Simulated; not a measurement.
# ZrP3Os: what a guessed cell relaxes into

Aim: relax a trial structure of ZrP3Os and see where it ends.

Method: DFT PBE, scalar-relativistic, plane waves, PAW.

### Step 1. The system as given

The structure is cubic, space group Pm-3m (No. 221). Conventional cell: a = 4.465 Å, b = 4.465 Å, c = 4.465 Å, α = 90.00°, β = 90.00°, γ = 90.00°. Zr (site symmetry m-3m) is surrounded by 6 P at 2.23 Å. Around P (site symmetry 4/mmm) lie 2 Zr at 2.23 Å and 4 Os at 3.16 Å. Around Os (site symmetry m-3m) lie 12 P at 3.16 Å.

Structure file:

```
Zr P Os
1.0
     4.46490    0.00000    0.00000
     0.00000    4.46490    0.00000
     0.00000    0.00000    4.46490
Zr P Os
1 3 1
Direct
  0.50000 0.50000 0.50000
  0.50000 0.50000 0.00000
  0.00000 0.50000 0.50000
  0.50000 0.00000 0.50000
  0.00000 0.00000 0.00000
```

A structure generator made this guess: species swapped into a database cell of Er3InN (Pm-3m, No. 221), with P on the Er sites, Os on the In sites and Zr on the N sites. The dimensions are guesses.

### Step 2. The guess as it stands, on a coarse mesh

input.yaml reads:

```yaml
crystal:
  lattice:
    - [4.46490485, 0.0, 0.0]
    - [0.0, 4.46490485, 0.0]
    - [0.0, 0.0, 4.46490485]
  atoms:
    - { symbol: Zr, position: [0.5, 0.5, 0.5] }
    - { symbol: P, position: [0.5, 0.5, 0.0] }
    - { symbol: P, position: [0.0, 0.5, 0.5] }
    - { symbol: P, position: [0.5, 0.0, 0.5] }
    - { symbol: Os, position: [0.0, 0.0, 0.0] }
basis:
  ecutwfc: 420
kpoints:
  mp_grid: { grid: [4, 4, 4] }
hamiltonian:
  xc: pbe
scf:
  occupations: { method: gaussian, width: 0.1 }
  lower_state_search: "off"
output:
  forces: true
  stress: true
  eigenvalues: true
```

Started as:

```sh
> dft run input.yaml --threads 1 --pin off --max-ram 2560MiB --backend cpu --events-out ev --progress --plain --runs-dir out
```

Output, shortened:

```text
[...]
SCF converged after 7 iterations
Free energy (F): -17826.197525 eV
[...]
E sigma→0 (E₀):  -17826.187701 eV
Entropy (-TS):   -0.019648 eV (-3.930 meV/atom)
Fermi energy:    12.014562 eV
[...]
--- Forces (eV/Å), atoms counted from 1 ---
  atom   1  Zr     0.00000000     0.00000000     0.00000000
  atom   2  P     -0.00000000    -0.00000000    -0.00000000
  atom   3  P      0.00000000     0.00000000     0.00000000
  atom   4  P      0.00000000    -0.00000000    -0.00000000
  atom   5  Os    -0.00000000     0.00000000     0.00000000
[...]
--- Stress (GPa, compression-positive) ---
       26.543358       0.000000       0.000000
        0.000000      26.543358       0.000000
        0.000000       0.000000      26.543358
  P = ⅓ Tr σ = 26.5434 GPa (265.434 kbar)
--- Band table (eV; the first three rows and the last of 10) ---
  k-point 0: bands = ["-73.4148", "-35.3202", "-32.8310", "-32.8310", "-32.8310", "-13.9922", "-13.9922", "-13.9922", "-0.4127", "1.9626", "1.9626", "8.8101", "8.8101", "8.8101", "10.4344", "10.4344", "10.4344", "10.8284", "10.8284", "11.6595", "11.6595", "11.6595", "12.0340", "12.6241", [...]
[...]
```

Run time: 2 s. Hardware: 1 thread of Intel Xeon Platinum 8259CL at 2.50GHz (Skylake/Cascade Lake), shared host; peak memory 0.41 GiB.

From the probe: pressure 26.5 GPa, largest force 0.00 eV/Å, gap on this mesh none (metal). A cheap, loose relaxation comes first.

(Part 1 of 4 ends here.)
